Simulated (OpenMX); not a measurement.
# Pb (Im-3m) in OpenMX: further runs

One crystal, Pb, is run at these levels: PBE+D3(BJ), PBE, PBE+D2; tasks: density of states.

All numbers are computed with OpenMX 3.8.5; they aren't measurements. Logs are shortened: lines on timing, memory, paths and dates and some standing lists are left out, and cuts for length are marked.

## Step 1: Starting point

It takes space group Im-3m (No. 229, cubic). Conventional cell: a = 3.959 Å, b = 3.959 Å, c = 3.959 Å, α = 90.00°, β = 90.00°, γ = 90.00°. Around Pb (site symmetry m-3m) lie 8 Pb at 3.43 Å.

This isn't the form of Pb at room conditions, which is fcc.

## Step 2: Density of states, PBE+D3(BJ), non-collinear spin, ferromagnetic start, spin-orbit coupling

Pb.dat

```
System.CurrrentDirectory             ./
System.Name                          Pb
DATA.PATH                            ./DFT_DATA13
level.of.stdout                      1
level.of.fileout                     0
Species.Number                       1
<Definition.of.Atomic.Species
  Pb  Pb8.0-s3p2d2f1         Pb_PBE13
Definition.of.Atomic.Species>

Atoms.Number                         1
Atoms.SpeciesAndCoordinates.Unit     Ang
<Atoms.SpeciesAndCoordinates
    1  Pb    0.0000000000    0.0000000000    0.0000000000   7.250  6.750    90.00    0.00   90.00    0.00  0  off
Atoms.SpeciesAndCoordinates>

Atoms.UnitVectors.Unit               Ang
<Atoms.UnitVectors
    -1.9796595667    1.9796595667    1.9796595667
     1.9796595667   -1.9796595667    1.9796595667
     1.9796595667    1.9796595667   -1.9796595667
Atoms.UnitVectors>

scf.XcType                           GGA-PBE
scf.SpinPolarization                 nc
scf.SpinOrbit.Coupling               on
scf.ElectronicTemperature            580.226
scf.energycutoff                     500.0
scf.maxIter                          100
scf.EigenvalueSolver                 band
scf.Kgrid                            7 7 7
scf.Mixing.Type                      rmm-diisk
scf.Init.Mixing.Weight               0.05
scf.Min.Mixing.Weight                0.001
scf.Max.Mixing.Weight                0.3
scf.Mixing.History                   25
scf.Mixing.StartPulay                8
scf.criterion                        1.0e-7
scf.dftD                             on
version.dftD                         3
DFTD3.damp                           bj
DFTD.IntDirection                    1 1 1
MD.Type                              nomd
Dos.fileout                          on
Dos.Erange                           -20.0 10.0
Dos.Kgrid                            9 9 9
```

dos.in

```
1
1
```

pdos.in

```
1
2
1
```

Potentials or basis: OpenMX 2013 PBE set, Pb8.0-s3p2d2f1, grid cutoff 500 Ry.

On the command line:

```console
$ openmx Pb.dat -nt 1 > Pb.std
$ DosMain Pb.Dos.val Pb.Dos.vec < dos.in
$ DosMain Pb.Dos.val Pb.Dos.vec < pdos.in
```

Pb.out:

```text
Required cutoff energy (Ryd) for 3D-grids = 500.0000
      Used cutoff energy (Ryd) for 3D-grids = 456.9788, 456.9788, 456.9788
  Num. of grids of a-, b-, and c-axes = 36, 36, 36

  Num.Grid1.    36
  Num.Grid2.    36
  Num.Grid3.    36

  Cell_Volume =    209.424765389753 (Bohr^3)
  GridVol     =      0.004488699533 (Bohr^3)
  Cell vectors (bohr) of the grid cell (gtv)
    gtv_a = -0.103917059215,  0.103917059215,  0.103917059215
    gtv_b =  0.103917059215, -0.103917059215,  0.103917059215
    gtv_c =  0.103917059215,  0.103917059215, -0.103917059215
    |gtv_a| =  0.179989626333
    |gtv_b| =  0.179989626333
    |gtv_c| =  0.179989626333

***********************************************************

***********************************************************
                  SCF history at MD= 1
***********************************************************

   SCF=   1  NormRD=  1.000000000000  Uele= -8.719101749660
   SCF=   2  NormRD=  0.727724301638  Uele= -8.741529917353
   SCF=   3  NormRD=  0.643472755889  Uele= -8.782565460431
   SCF=   4  NormRD=  0.437763423341  Uele= -8.880988350741
   SCF=   5  NormRD=  0.303581975310  Uele= -8.937686580355
   SCF=   6  NormRD=  0.213566369144  Uele= -8.970430811611
   SCF=   7  NormRD=  0.151806954579  Uele= -8.989369442842
   SCF=   8  NormRD=  0.060369740801  Uele= -9.000334142043
   SCF=   9  NormRD=  0.012643965357  Uele= -9.016094416242
   SCF=  10  NormRD=  0.007229769886  Uele= -9.015945641760
   SCF=  11  NormRD=  0.003051754248  Uele= -9.015510372118
   SCF=  12  NormRD=  0.000278857508  Uele= -9.015523883275
   SCF=  13  NormRD=  0.000044263006  Uele= -9.015514883910
   SCF=  14  NormRD=  0.000002896419  Uele= -9.015517210774
   SCF=  15  NormRD=  0.000001110010  Uele= -9.015516224524
   SCF=  16  NormRD=  0.000000395936  Uele= -9.015516210600

***********************************************************
        Total energy (Hartree) at MD = 1
***********************************************************

  Uele.         -9.015516210600

  Ukin.         35.363039264706
  UH0.        -653.154682408458
  UH1.           0.001983005379
  Una.         -21.987021575998
  Unl.         -11.154743012627
  Uxc0.         -7.005438627221
  Uxc1.         -7.005437561782
  Ucore.       600.077227003772
  Uhub.          0.000000000000
  Ucs.           0.000000000000
  Uzs.           0.000000000000
  Uzo.           0.000000000000
  Uef.           0.000000000000
  UvdW          -0.014693222676
  Utot.        -64.879767134904

  Note:

  Utot = Ukin+UH0+UH1+Una+Unl+Uxc0+Uxc1+Ucore+Uhub+Ucs+Uzs+Uzo+Uef+UvdW

  Uene:   band energy
  Ukin:   kinetic energy
  UH0:    electric part of screened Coulomb energy
  UH1:    difference electron-electron Coulomb energy
  Una:    neutral atom potential energy
  Unl:    non-local potential energy
  Uxc0:   exchange-correlation energy for alpha spin
  Uxc1:   exchange-correlation energy for beta spin
  Ucore:  core-core Coulomb energy
  Uhub:   LDA+U energy
  Ucs:    constraint energy for spin orientation
  Uzs:    Zeeman term for spin magnetic moment
  Uzo:    Zeeman term for orbital magnetic moment
  Uef:    electric energy by electric field
  UvdW:   semi-empirical vdW energy

  (see also PRB 72, 045121(2005) for the energy contributions)

  Chemical potential (Hartree)      -0.149926564276

***********************************************************
           Eigenvalues (Hartree) of SCF KS-eq.
***********************************************************

   Chemical Potential (Hatree) =  -0.14992656427612
   Number of States            =  14.00000000000004
   Eigenvalues

   kloop=0
   k1=  -0.42857 k2=  -0.42857 k3=  -0.42857

    1   -0.82116941967914
    2   -0.82116941523454
    3   -0.82060961370995
    4   -0.82060960925907
    5   -0.73163730401069
    6   -0.73163729917757
    7   -0.72872503839100
    8   -0.72872503363041
    9   -0.72331443636927
   10   -0.72331443163357
   11   -0.37599045443354
   12   -0.37599040983079
   13   -0.21838285793023
   14   -0.21838281743372
[... 50 lines left out ...]
  dx^2-y^2    0    0.999636095  0.999635177   1.999271272   0.000000919    90.0005   44.8047
  dxy         0    0.998171010  0.998169329   1.996340339   0.000001681    90.0001  225.0780
  dxz         0    0.998170765  0.998169575   1.996340341   0.000001190    90.0002   89.8623
  dyz         0    0.998170767  0.998169574   1.996340341   0.000001193    90.0004   -0.0083
   sum over m      4.993784720  4.993778824   9.987563544   0.000005895
  d3z^2-r^2   1    0.018772806  0.018769282   0.037542088   0.000003524    90.0002   44.4252
  dx^2-y^2    1    0.018772747  0.018769293   0.037542040   0.000003455    90.0001  225.5806
  dxy         1    0.023264995  0.023263564   0.046528559   0.000001430    89.9999   44.2210
  dxz         1    0.023264780  0.023263781   0.046528561   0.000000998    90.0002  -88.4643
  dyz         1    0.023264765  0.023263797   0.046528561   0.000000968    90.0019  180.0383
   sum over m      0.107340093  0.107329717   0.214669810   0.000010375
   sum over m+mul  5.101124812  5.101108542  10.202233354   0.000016271
  f5z^2-3r^2  0   -0.000628371 -0.000629217  -0.001257588   0.000000845    89.9999   45.0192
  f5xz^2-xr^2 0   -0.000824706 -0.000824860  -0.001649567   0.000000154    89.9998  259.9715
  f5yz^2-yr^2 0   -0.000824706 -0.000824860  -0.001649567   0.000000154    89.9995  189.8976
  fzx^2-zy^2  0   -0.000942171 -0.000942583  -0.001884754   0.000000413    90.0000  224.9654
  fxyz        0   -0.000687880 -0.000687881  -0.001375761   0.000000000    90.3728   -1.7135
  fx^3-3*xy^2 0   -0.000746229 -0.000746548  -0.001492777   0.000000319    90.0000  151.6409
  f3yx^2-y^3  0   -0.000746230 -0.000746548  -0.001492777   0.000000318    89.9999  -61.6702
   sum over m     -0.005400294 -0.005402497  -0.010802791   0.000002203
   sum over m+mul -0.005400294 -0.005402497  -0.010802791   0.000002203

***********************************************************
                     Orbital moments
***********************************************************

   Total Orbital Moment (muB)   0.000000135   Angles  (Deg) 89.835329477  176.356346050

          Orbital moment (muB)   theta (Deg)  phi (Deg)
    1   Pb   0.00000            89.83533  176.35635

  Decomposed Orbital Moments

    1   Pb         Orbital Moment(muB)    Angles (Deg)
            multiple
  s           0    0.000000000           90.0000    0.0000
   sum over m      0.000000000           90.0000    0.0000
  s           1    0.000000000           90.0000    0.0000
   sum over m      0.000000000           90.0000    0.0000
  s           2    0.000000000           90.0000    0.0000
   sum over m      0.000000000           90.0000    0.0000
  px          0    0.000000004           87.7998   90.0000
  py          0    0.000000064           89.8571  180.0000
  pz          0    0.000000064           90.0000  176.2864
   sum over m      0.000000128           89.8574  176.2864
  px          1    0.000000000           85.6524   90.0000
  py          1    0.000000005           89.7752  180.0000
  pz          1    0.000000005           90.0000  177.0462
   sum over m      0.000000011           89.7755  177.0462
  d3z^2-r^2   0    0.000000000           90.0000  178.2521
  dx^2-y^2    0    0.000000000           90.9543  177.2677
  dxy         0    0.000000000           90.3161  176.2831
  dxz         0    0.000000000           89.8283  177.9354
  dyz         0    0.000000000           89.8276  176.2621
   sum over m      0.000000000           90.0726  177.1005
  d3z^2-r^2   1    0.000000001           90.0000   -7.5604
  dx^2-y^2    1    0.000000001           89.1854   -2.6728
  dxy         1    0.000000000           88.7358    6.4982
  dxz         1    0.000000000           89.1155  -32.0486
  dyz         1    0.000000002           89.8179    1.1391
   sum over m      0.000000005           89.6568   -4.3527
  f5z^2-3r^2  0    0.000000000           90.0000  160.6638
  f5xz^2-xr^2 0    0.000000000           88.0795  100.0508
  f5yz^2-yr^2 0    0.000000000           89.4923  171.0208
  fzx^2-zy^2  0    0.000000000           90.1433  175.9657
  fxyz        0    0.000000000           90.3257  156.4252
  fx^3-3*xy^2 0    0.000000000           93.9491  176.0083
  f3yx^2-y^3  0    0.000000000           92.3642  180.0458
   sum over m      0.000000000           90.4440  166.7975

***********************************************************
       xyz-coordinates (Ang) and forces (Hartree/Bohr)
***********************************************************

<coordinates.forces
  1
    1    Pb     0.00000   0.00000   0.00000  -0.000000003858  0.000000000809 -0.000000040744
coordinates.forces>

***********************************************************
       Fractional coordinates of the final structure
***********************************************************

     1     Pb     0.00000000000000   0.00000000000000   0.00000000000000
```

Wall time 3 min (1 thread of Intel Xeon 6975P-C (Granite Rapids), shared host); peak memory 0.97 GiB.

Results:

* Free energy: -1765.4746 eV
* Band gap on the k mesh: none (metal or under the smearing width)
* Net moment: 0.00 μB per cell

States per cell in windows of 1 eV (zero at the Fermi level; states under -8 eV left out):
```csv
from (eV),total,Pb1_p,Pb1_d,Pb1_s,Pb1_f
-8.0,0.78,0.05,0.04,0.69,0.00
-7.0,0.15,0.01,0.00,0.13,0.00
-6.0,0.02,0.00,0.00,0.02,0.00
-5.0,0.00,0.00,0.00,0.00,0.00
-4.0,0.23,0.22,0.00,0.01,0.00
-3.0,0.81,0.76,0.02,0.04,0.00
-2.0,0.46,0.41,0.02,0.03,0.00
-1.0,0.49,0.40,0.08,0.02,0.00
0.0,0.65,0.52,0.12,0.02,0.00
1.0,0.60,0.47,0.12,0.01,0.00
2.0,0.67,0.52,0.14,0.01,0.00
3.0,0.61,0.46,0.15,0.01,0.00
4.0,0.86,0.65,0.19,0.01,0.01
5.0,0.50,0.32,0.16,0.00,0.01
6.0,0.30,0.13,0.16,0.00,0.01
7.0,0.24,0.06,0.17,0.00,0.01
```

Caveat: total energies with and without spin-orbit coupling shouldn't be compared in this program; the basis of atomic orbitals isn't converged, which shifts pressures, moduli and gaps; pairwise dispersion overbinds metals, which lowers pressure and volume.

## Step 3: Density of states, PBE (cell strained at random at fixed volume)

run.py

```python
from ase import Atoms
from ase.calculators.openmx import OpenMX

atoms = Atoms(['Pb'],
              cell=[[-1.980964, 1.9874, 2.002325], [2.032662, -1.946335, 2.012958], [1.939878, 1.90525, -1.961261]],
              scaled_positions=[[0.0, 0.0, 0.0]],
              pbc=True)

def calculator():
    omx = OpenMX(
        label='Pb',
        command='openmx',
        nohup=True,
        xc='GGA-PBE',
        kpts=(9, 9, 9),
        system_currentdirectory='./',
        data_path='./DFT_DATA13',
        level_of_fileout=0,
        definition_of_atomic_species=[['Pb', 'Pb8.0-s3p2d2f2', 'Pb_PBE13']],
        atoms_speciesandcoordinates_unit='Ang',
        atoms_speciesandcoordinates=[['1', 'Pb', '0', '0', '0', 7.0, 7.0]],
        scf_spinpolarization='off',
        scf_electronictemperature=580.226,
        scf_energycutoff=500.0,
        scf_maxiter=100,
        scf_eigenvaluesolver='band',
        scf_mixing_type='rmm-diisk',
        scf_init_mixing_weight=0.05,
        scf_min_mixing_weight=0.001,
        scf_max_mixing_weight=0.3,
        scf_mixing_history=25,
        scf_mixing_startpulay=8,
        scf_criterion=1e-08,
        dos_fileout=True,
        dos_erange=(-15.0, 15.0),
        dos_kgrid=(12, 12, 12),
    )
    return omx

atoms.calc = calculator()
print('stress_eV_A3', atoms.get_stress().round(8).tolist())
print('forces_eV_A', atoms.get_forces().round(6).tolist())
print('energy_eV', round(atoms.get_potential_energy(), 6))
```

Potentials or basis: OpenMX 2013 PBE set, Pb8.0-s3p2d2f2, grid cutoff 500 Ry.

On the command line:

```console
$ python run.py > run.log
$ DosMain Pb.Dos.val Pb.Dos.vec < dos.in
$ DosMain Pb.Dos.val Pb.Dos.vec < pdos.in
```

Run time: 97 s. Hardware: 1 thread of Intel Xeon 6975P-C (Granite Rapids), shared host; peak memory 1.2 GiB.

Results (log left out):

```
Free energy            : -1764.5569 eV
Pressure               : 1.1 GPa
Band gap on the k mesh : none (metal or under the smearing width)
```

Levels at points of the mesh, in eV from the Fermi level:
```csv
k point,band 4,band 5,band 6,band 7,band 8,band 9,band 10,band 11
"(0.00, 0.00, 0.00)",-16.67,-16.65,-11.58,7.05,7.28,7.83,11.26,11.52
```

States per cell in windows of 0.5 eV (zero at the Fermi level; states under -8 eV left out):
```csv
from (eV),total,Pb1_p,Pb1_d,Pb1_s,Pb1_f
-8.0,0.41,0.03,0.02,0.36,0.00
-7.5,0.34,0.02,0.02,0.31,0.00
-7.0,0.10,0.01,0.00,0.09,0.00
-6.5,0.05,0.00,0.00,0.05,0.00
-6.0,0.03,0.00,0.00,0.03,0.00
-5.5,0.00,0.00,0.00,0.00,0.00
-5.0,0.00,0.00,0.00,0.00,0.00
-4.5,0.00,0.00,0.00,0.00,0.00
-4.0,0.06,0.05,0.00,0.00,0.00
-3.5,0.17,0.16,0.01,0.00,0.00
-3.0,0.31,0.28,0.02,0.01,0.00
-2.5,0.42,0.36,0.03,0.02,0.00
-2.0,0.24,0.20,0.02,0.02,0.00
-1.5,0.23,0.19,0.02,0.02,0.00
-1.0,0.29,0.23,0.04,0.01,0.00
-0.5,0.29,0.23,0.04,0.01,0.00
0.0,0.29,0.23,0.05,0.01,0.00
0.5,0.34,0.26,0.06,0.01,0.00
1.0,0.30,0.23,0.06,0.01,0.00
1.5,0.30,0.23,0.06,0.01,0.00
2.0,0.35,0.27,0.08,0.01,0.00
2.5,0.32,0.25,0.07,0.00,0.00
3.0,0.31,0.24,0.07,0.00,0.00
3.5,0.36,0.28,0.08,0.00,0.00
4.0,0.41,0.32,0.08,0.00,0.01
4.5,0.43,0.34,0.08,0.00,0.01
5.0,0.31,0.23,0.07,0.00,0.01
5.5,0.22,0.14,0.08,0.00,0.01
6.0,0.15,0.07,0.07,0.00,0.00
6.5,0.13,0.05,0.08,0.00,0.00
7.0,0.12,0.02,0.09,0.00,0.00
7.5,0.11,0.01,0.10,0.00,0.01
```

Caveat: the basis of atomic orbitals isn't converged, which shifts pressures, moduli and gaps. Spin-orbit coupling is left out, which matters for the levels of Pb.

## Step 4: Density of states, PBE+D2

Pb.dat

```
System.CurrrentDirectory             ./
System.Name                          Pb
DATA.PATH                            ./DFT_DATA13
level.of.stdout                      1
level.of.fileout                     0
Species.Number                       1
<Definition.of.Atomic.Species
  Pb  Pb8.0-s3p2d2f2         Pb_PBE13
Definition.of.Atomic.Species>

Atoms.Number                         1
Atoms.SpeciesAndCoordinates.Unit     Ang
<Atoms.SpeciesAndCoordinates
    1  Pb    0.0000000000    0.0000000000    0.0000000000   7.000  7.000
Atoms.SpeciesAndCoordinates>

Atoms.UnitVectors.Unit               Ang
<Atoms.UnitVectors
    -1.9796595667    1.9796595667    1.9796595667
     1.9796595667   -1.9796595667    1.9796595667
     1.9796595667    1.9796595667   -1.9796595667
Atoms.UnitVectors>

scf.XcType                           GGA-PBE
scf.SpinPolarization                 off
scf.ElectronicTemperature            580.226
scf.energycutoff                     500.0
scf.maxIter                          80
scf.EigenvalueSolver                 band
scf.Kgrid                            9 9 9
scf.Mixing.Type                      rmm-diish
scf.Init.Mixing.Weight               0.05
scf.Min.Mixing.Weight                0.001
scf.Max.Mixing.Weight                0.3
scf.Mixing.History                   25
scf.Mixing.StartPulay                8
scf.criterion                        1.0e-8
scf.dftD                             on
version.dftD                         2
DFTD.IntDirection                    1 1 1
MD.Type                              nomd
Dos.fileout                          on
Dos.Erange                           -10.0 10.0
Dos.Kgrid                            12 12 12
scf.system.charge                    -0.1
```

dos.in is that of step 2.

pdos.in is that of step 2.

On the command line:

```console
$ openmx Pb.dat -nt 1 > Pb.std
$ DosMain Pb.Dos.val Pb.Dos.vec < dos.in
$ DosMain Pb.Dos.val Pb.Dos.vec < pdos.in
```

Run time: 1.8 min. Hardware: 1 thread of Intel Xeon 6975P-C (Granite Rapids), shared host; peak memory 1 GiB.

Results (log left out):

| Quantity | Value |
| --- | --- |
| Free energy | -1764.9611 eV |
| Band gap on the k mesh | none (metal or under the smearing width) |

Levels at points of the mesh, in eV from the Fermi level:
```
           k point  band 3  band 4  band 5  band 6  band 7  band 8  band 9  band 10  band 11  band 12
(0.00, 0.00, 0.00)  -16.98  -16.75  -16.75  -11.70    7.30    7.30    7.30    11.32    11.32    11.33
```

States per cell in windows of 0.5 eV (zero at the Fermi level; states under -8 eV left out):
| from (eV) | total | Pb1_p | Pb1_d | Pb1_s | Pb1_f |
| --- | --- | --- | --- | --- | --- |
| -8.0 | 0.47 | 0.03 | 0.03 | 0.42 | 0.00 |
| -7.5 | 0.23 | 0.01 | 0.01 | 0.21 | 0.00 |
| -7.0 | 0.09 | 0.01 | 0.00 | 0.08 | 0.00 |
| -6.5 | 0.04 | 0.00 | 0.00 | 0.04 | 0.00 |
| -6.0 | 0.02 | 0.00 | 0.00 | 0.02 | 0.00 |
| -5.5 | 0.00 | 0.00 | 0.00 | 0.00 | 0.00 |
| -5.0 | 0.00 | 0.00 | 0.00 | 0.00 | 0.00 |
| -4.5 | 0.00 | 0.00 | 0.00 | 0.00 | 0.00 |
| -4.0 | 0.09 | 0.09 | 0.00 | 0.00 | 0.00 |
| -3.5 | 0.20 | 0.18 | 0.01 | 0.01 | 0.00 |
| -3.0 | 0.40 | 0.35 | 0.03 | 0.02 | 0.00 |
| -2.5 | 0.32 | 0.28 | 0.02 | 0.02 | 0.00 |
| -2.0 | 0.25 | 0.21 | 0.02 | 0.02 | 0.00 |
| -1.5 | 0.25 | 0.20 | 0.03 | 0.01 | 0.00 |
| -1.0 | 0.28 | 0.23 | 0.04 | 0.01 | 0.00 |
| -0.5 | 0.29 | 0.24 | 0.05 | 0.01 | 0.00 |
| 0.0 | 0.29 | 0.23 | 0.05 | 0.01 | 0.00 |
| 0.5 | 0.33 | 0.25 | 0.06 | 0.01 | 0.00 |
| 1.0 | 0.30 | 0.23 | 0.06 | 0.01 | 0.00 |
| 1.5 | 0.33 | 0.25 | 0.07 | 0.01 | 0.00 |
| 2.0 | 0.31 | 0.24 | 0.07 | 0.00 | 0.00 |
| 2.5 | 0.35 | 0.27 | 0.07 | 0.00 | 0.00 |
| 3.0 | 0.31 | 0.23 | 0.07 | 0.00 | 0.00 |
| 3.5 | 0.35 | 0.27 | 0.08 | 0.00 | 0.00 |
| 4.0 | 0.44 | 0.35 | 0.08 | 0.00 | 0.01 |
| 4.5 | 0.49 | 0.39 | 0.09 | 0.00 | 0.01 |
| 5.0 | 0.24 | 0.16 | 0.07 | 0.00 | 0.01 |
| 5.5 | 0.19 | 0.11 | 0.07 | 0.00 | 0.00 |
| 6.0 | 0.14 | 0.06 | 0.07 | 0.00 | 0.00 |
| 6.5 | 0.13 | 0.04 | 0.08 | 0.00 | 0.00 |
| 7.0 | 0.10 | 0.01 | 0.08 | 0.00 | 0.00 |
| 7.5 | 0.12 | 0.01 | 0.10 | 0.00 | 0.01 |

Caveat: the cell carries a net charge on a neutralising background, which shifts energy and pressure; the basis of atomic orbitals isn't converged, which shifts pressures, moduli and gaps; pairwise dispersion overbinds metals, which lowers pressure and volume. Spin-orbit coupling is left out, which matters for the levels of Pb.
